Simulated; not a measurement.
**H₃O₃STa: a few dozen steps of dynamics**

What does H₃O₃STa do in its first 15 fs at constant energy, with the temperature set to 700 K?

The runs use an electronic-structure code, Gaussian basis; r2SCAN/def2-SVP.

### Step 1. The relaxed structure

The structure was relaxed beforehand with PBE0-D4 in a triple-zeta def2 set. Ta takes the def2 core potential; no spin-orbit term is included.

SMILES `[OH][Ta]([OH])([OH])=[S]`, 8 atoms, charge 0, spin multiplicity 1.

Atoms are counted from 1 here; the program's logs count them from 0.

Bond lengths: O1–Ta2 1.894 Å, O1–H6 0.957 Å, Ta2–O3 1.894 Å, Ta2–O4 1.894 Å, Ta2–S5 2.168 Å, O3–H7 0.958 Å, O4–H8 0.958 Å. Angles: Ta2–O1–H6 130.8°, O1–Ta2–O3 108.7°, O1–Ta2–O4 108.7°, O1–Ta2–S5 110.2°, O3–Ta2–O4 108.7°, O3–Ta2–S5 110.2°, O4–Ta2–S5 110.2°, Ta2–O3–H7 130.8°, Ta2–O4–H8 130.8°.

### Step 2. The run

The input, in.yaml:

```yaml
crystal:
  periodic: [false, false, false]
  atoms:
    - {symbol: O, position_ang: [-1.030226, 1.549338, 0.140726]}
    - {symbol: Ta, position_ang: [0.042829, -0.000847, -0.039500]}
    - {symbol: O, position_ang: [0.883948, -0.354571, 1.620183]}
    - {symbol: O, position_ang: [-1.074039, -1.465806, -0.479619]}
    - {symbol: S, position_ang: [1.533010, 0.295435, -1.585915]}
    - {symbol: H, position_ang: [-1.005503, 2.385571, -0.324986]}
    - {symbol: H, position_ang: [1.811149, -0.415845, 1.851164]}
    - {symbol: H, position_ang: [-1.069069, -2.050376, -1.237954]}
basis:
  gaussian: {orbitals: def2-SVP}
hamiltonian: {xc: {name: r2SCAN}}
md: {timestep: 0.5 fs, n_steps: 30, ensemble: nve, temperature: 700, initial_velocities: maxwell_boltzmann, seed: 22}
```

Started as:

```sh
$ dft run in.yaml --threads 4 --pin off --events-out ev --progress --plain --max-ram 10444MiB
```

Output:

```text
Functional definition: r2SCAN
  name "r2SCAN"
  cite "Furness, Kaplan, Ning, Perdew & Sun, J. Phys. Chem. Lett. 11, 8208 (2020) doi:10.1021/acs.jpclett.0c02405"
  cite "Furness, Kaplan, Ning, Perdew & Sun, J. Phys. Chem. Lett. 11, 9248 (2020) doi:10.1021/acs.jpclett.0c03077"
  parent r2scan
  parameter k0 = 0.174
  parameter k1 = 0.065
  parameter a1 = 4.9479
  exchange = r2scan_x(k0 = k0, k1 = k1, a1 = a1)
  correlation = r2scan_c
1112 factors; their error is unknown
mean field evaluation 1: about -18558.3846 eV, gradient 8.9e1 eV
mean field evaluation 2: about -18479.5951 eV, gradient 2.2e2 eV
mean field evaluation 4: about -18570.3055 eV, gradient 2.8e1 eV
mean field evaluation 8: about -18572.4709 eV, gradient 4.3e-2 eV
mean field evaluation 16: about -18572.4171 eV, gradient 1.9e-4 eV
mean field -18572.41708189 eV, -682.5237389231 hartree, gradient 9.8e-6 eV, S^2 0.000000; 0 other end points of the search recorded, 0 dependent functions left out
the calculation of the forces begins
reference -18572.41710346 eV, -682.5237397158 hartree; 28, 28 occupied and 79, 79 virtual orbitals, 1112 factors
md step     0: t =     0.00 fs  T =   700.0 K  F+E_penalty+E_count = -18572.41708189 eV  E_kin = 0.542892 eV  conserved = -18571.87418990 eV  (30 SCF iters)
these checks for a lower state are left out or cut short: starts, cluster_reference, orbital_swaps, neighbouring_geometries, increment
1112 factors; their error is unknown
mean field -18572.39042796 eV, -682.5227594093 hartree, gradient 2.2e-5 eV, S^2 0.000000; 0 other end points of the search recorded, 0 dependent functions left out
the calculation of the forces begins
reference -18572.39044958 eV, -682.5227602035 hartree; 28, 28 occupied and 79, 79 virtual orbitals, 1112 factors
md step     1: t =     0.50 fs  T =   666.5 K  F+E_penalty+E_count = -18572.39042796 eV  E_kin = 0.516886 eV  conserved = -18571.87354154 eV  (32 SCF iters)
these checks for a lower state are left out or cut short: starts, cluster_reference, orbital_swaps, neighbouring_geometries, increment
1112 factors; their error is unknown
mean field evaluation 32: about -18572.3397 eV, gradient 2.1e-5 eV
mean field -18572.33966770 eV, -682.5208940042 hartree, gradient 2.1e-5 eV, S^2 0.000000; 0 other end points of the search recorded, 0 dependent functions left out
the calculation of the forces begins
reference -18572.33968934 eV, -682.5208947994 hartree; 28, 28 occupied and 79, 79 virtual orbitals, 1112 factors
md step     2: t =     1.00 fs  T =   603.4 K  F+E_penalty+E_count = -18572.33966770 eV  E_kin = 0.468012 eV  conserved = -18571.87165607 eV  (33 SCF iters)
[... from here on, the SCF cycles and remarks between the steps are left out ...]
md step     3: t =     1.50 fs  T =   547.4 K  F+E_penalty+E_count = -18572.29437111 eV  E_kin = 0.424576 eV  conserved = -18571.86979522 eV  (32 SCF iters)
md step     4: t =     2.00 fs  T =   532.4 K  F+E_penalty+E_count = -18572.28252120 eV  E_kin = 0.412912 eV  conserved = -18571.86960970 eV  (32 SCF iters)
md step     5: t =     2.50 fs  T =   561.8 K  F+E_penalty+E_count = -18572.30692835 eV  E_kin = 0.435690 eV  conserved = -18571.87123812 eV  (32 SCF iters)
md step     6: t =     3.00 fs  T =   606.1 K  F+E_penalty+E_count = -18572.34324966 eV  E_kin = 0.470105 eV  conserved = -18571.87314495 eV  (33 SCF iters)
md step     7: t =     3.50 fs  T =   629.0 K  F+E_penalty+E_count = -18572.36176044 eV  E_kin = 0.487793 eV  conserved = -18571.87396769 eV  (33 SCF iters)
md step     8: t =     4.00 fs  T =   611.6 K  F+E_penalty+E_count = -18572.34793188 eV  E_kin = 0.474363 eV  conserved = -18571.87356875 eV  (33 SCF iters)
md step     9: t =     4.50 fs  T =   558.8 K  F+E_penalty+E_count = -18572.30594281 eV  E_kin = 0.433413 eV  conserved = -18571.87253006 eV  (34 SCF iters)
md step    10: t =     5.00 fs  T =   489.1 K  F+E_penalty+E_count = -18572.25076373 eV  E_kin = 0.379336 eV  conserved = -18571.87142770 eV  (33 SCF iters)
md step    11: t =     5.50 fs  T =   423.8 K  F+E_penalty+E_count = -18572.19927727 eV  E_kin = 0.328690 eV  conserved = -18571.87058736 eV  (33 SCF iters)
md step    12: t =     6.00 fs  T =   379.8 K  F+E_penalty+E_count = -18572.16472619 eV  E_kin = 0.294568 eV  conserved = -18571.87015837 eV  (33 SCF iters)
md step    13: t =     6.50 fs  T =   365.8 K  F+E_penalty+E_count = -18572.15391557 eV  E_kin = 0.283691 eV  conserved = -18571.87022449 eV  (33 SCF iters)
md step    14: t =     7.00 fs  T =   380.2 K  F+E_penalty+E_count = -18572.16571933 eV  E_kin = 0.294894 eV  conserved = -18571.87082555 eV  (32 SCF iters)
md step    15: t =     7.50 fs  T =   410.9 K  F+E_penalty+E_count = -18572.19059937 eV  E_kin = 0.318713 eV  conserved = -18571.87188664 eV  (33 SCF iters)
md step    16: t =     8.00 fs  T =   437.2 K  F+E_penalty+E_count = -18572.21216618 eV  E_kin = 0.339057 eV  conserved = -18571.87310931 eV  (33 SCF iters)
md step    17: t =     8.50 fs  T =   436.3 K  F+E_penalty+E_count = -18572.21229141 eV  E_kin = 0.338377 eV  conserved = -18571.87391395 eV  (34 SCF iters)
md step    18: t =     9.00 fs  T =   395.4 K  F+E_penalty+E_count = -18572.18026785 eV  E_kin = 0.306663 eV  conserved = -18571.87360498 eV  (33 SCF iters)
md step    19: t =     9.50 fs  T =   323.6 K  F+E_penalty+E_count = -18572.12290829 eV  E_kin = 0.250953 eV  conserved = -18571.87195575 eV  (34 SCF iters)
md step    20: t =    10.00 fs  T =   253.6 K  F+E_penalty+E_count = -18572.06663167 eV  E_kin = 0.196714 eV  conserved = -18571.86991747 eV  (33 SCF iters)
md step    21: t =    10.50 fs  T =   223.2 K  F+E_penalty+E_count = -18572.04235596 eV  E_kin = 0.173141 eV  conserved = -18571.86921526 eV  (33 SCF iters)
md step    22: t =    11.00 fs  T =   245.1 K  F+E_penalty+E_count = -18572.06055195 eV  E_kin = 0.190055 eV  conserved = -18571.87049655 eV  (33 SCF iters)
md step    23: t =    11.50 fs  T =   296.1 K  F+E_penalty+E_count = -18572.10213089 eV  E_kin = 0.229615 eV  conserved = -18571.87251546 eV  (34 SCF iters)
md step    24: t =    12.00 fs  T =   338.2 K  F+E_penalty+E_count = -18572.13598239 eV  E_kin = 0.262287 eV  conserved = -18571.87369554 eV  (33 SCF iters)
md step    25: t =    12.50 fs  T =   346.4 K  F+E_penalty+E_count = -18572.14227154 eV  E_kin = 0.268680 eV  conserved = -18571.87359120 eV  (34 SCF iters)
md step    26: t =    13.00 fs  T =   319.5 K  F+E_penalty+E_count = -18572.12045193 eV  E_kin = 0.247775 eV  conserved = -18571.87267736 eV  (34 SCF iters)
md step    27: t =    13.50 fs  T =   272.9 K  F+E_penalty+E_count = -18572.08324118 eV  E_kin = 0.211672 eV  conserved = -18571.87156964 eV  (34 SCF iters)
md step    28: t =    14.00 fs  T =   227.9 K  F+E_penalty+E_count = -18572.04737261 eV  E_kin = 0.176716 eV  conserved = -18571.87065703 eV  (34 SCF iters)
md step    29: t =    14.50 fs  T =   202.4 K  F+E_penalty+E_count = -18572.02713425 eV  E_kin = 0.157008 eV  conserved = -18571.87012629 eV  (34 SCF iters)
these checks for a lower state are left out or cut short: starts, cluster_reference, orbital_swaps, neighbouring_geometries, increment
1112 factors; their error is unknown
mean field -18572.03094694 eV, -682.5095487255 hartree, gradient 1.8e-5 eV, S^2 0.000000; 0 other end points of the search recorded, 0 dependent functions left out
the calculation of the forces begins
reference -18572.03096822 eV, -682.5095495075 hartree; 28, 28 occupied and 79, 79 virtual orbitals, 1112 factors
1112 factors; their error is unknown
mean field evaluation 256: about -18570.6084 eV, gradient 2.6e1 eV
mean field -18572.03094694 eV, -682.5095487255 hartree, gradient 1.8e-5 eV, S^2 0.000000; 1 other end points of the search recorded, 0 dependent functions left out
the calculation of the forces begins
reference -18572.03096822 eV, -682.5095495075 hartree; 28, 28 occupied and 79, 79 virtual orbitals, 1112 factors
md step    30: t =    15.00 fs  T =   207.4 K  F+E_penalty+E_count = -18572.03094694 eV  E_kin = 0.160869 eV  conserved = -18571.87007838 eV  (33 SCF iters)
Total energy: -18572.03096822 eV, -682.5095495075 hartree
Atom 0 at    -1.055145     1.657158     0.208901 Å, force     1.126787     0.689160    -1.053257 eV/Å
Atom 1 at     0.028488    -0.015515    -0.035053 Å, force    -0.197499     3.712208    -0.742950 eV/Å
Atom 2 at     0.922015    -0.267733     1.614344 Å, force     1.272441    -0.354380     0.134953 eV/Å
Atom 3 at    -1.025355    -1.471519    -0.550125 Å, force    -0.587437    -0.268165     0.593510 eV/Å
Atom 4 at     1.575659     0.270719    -1.604090 Å, force    -0.711584    -0.177624     0.813597 eV/Å
Atom 5 at    -1.009117     2.647049    -0.089522 Å, force     0.024859    -2.934684     0.732717 eV/Å
Atom 6 at     1.909423    -0.279295     1.598886 Å, force    -0.895746    -0.015678     0.273564 eV/Å
Atom 7 at    -0.927290    -2.028209    -1.311611 Å, force    -0.031820    -0.650836    -0.752133 eV/Å
Dipole moment:    -0.070715    -0.079511     0.080232 e Å
```

It took 35 s on 4 threads of AMD EPYC 9R45, shared host.

### Step 3. The trajectory

Every 2 steps, with energies from the start:

```csv
time (fs),T (K),potential (meV),conserved (meV),O1–H6 (Å)
0.0,700,0.0,0.00,0.957
1.0,603,77.4,2.53,0.916
2.0,532,134.6,4.58,0.905
3.0,606,73.8,1.04,0.932
4.0,612,69.1,0.62,0.978
5.0,489,166.3,2.76,1.019
6.0,380,252.4,4.03,1.036
7.0,380,251.4,3.36,1.024
8.0,437,204.9,1.08,0.987
9.0,395,236.8,0.58,0.940
10.0,254,350.5,4.27,0.908
11.0,245,356.5,3.69,0.911
12.0,338,281.1,0.49,0.948
13.0,319,296.6,1.51,0.995
14.0,228,369.7,3.53,1.028
15.0,207,386.1,4.11,1.035
```

Positions (Å) and forces (eV/Å) at 15.0 fs:

```xyz
8

O    -1.055    1.657    0.209    1.127    0.689   -1.053
Ta    0.028   -0.016   -0.035   -0.197    3.712   -0.743
O     0.922   -0.268    1.614    1.272   -0.354    0.135
O    -1.025   -1.472   -0.550   -0.587   -0.268    0.594
S     1.576    0.271   -1.604   -0.712   -0.178    0.814
H    -1.009    2.647   -0.090    0.025   -2.935    0.733
H     1.909   -0.279    1.599   -0.896   -0.016    0.274
H    -0.927   -2.028   -1.312   -0.032   -0.651   -0.752
```

### Step 4. Summary of results

```
                              quantity                          value
                                length             30 steps of 0.5 fs
     temperature, first and last frame                     700, 207 K
              temperature, second half  mean 309 K, from 202 to 437 K
                swing of the potential                        390 meV
largest change of the conserved energy                       4.97 meV
                        range of O1–H6               0.905 to 1.036 Å
```

**Reading.** From 700 K at the start the temperature swings between 202 and 700 K: with 8 atoms it has no steady value yet; starting near a minimum, about half of the kinetic energy flows into the potential. The conserved energy moves by 4.97 meV, 1.3 % of the potential's swing, so the step is short enough for this stretch. O1–H6 swings most, by 0.13 Å; no bond breaks. A run of 15 fs gives no averages.
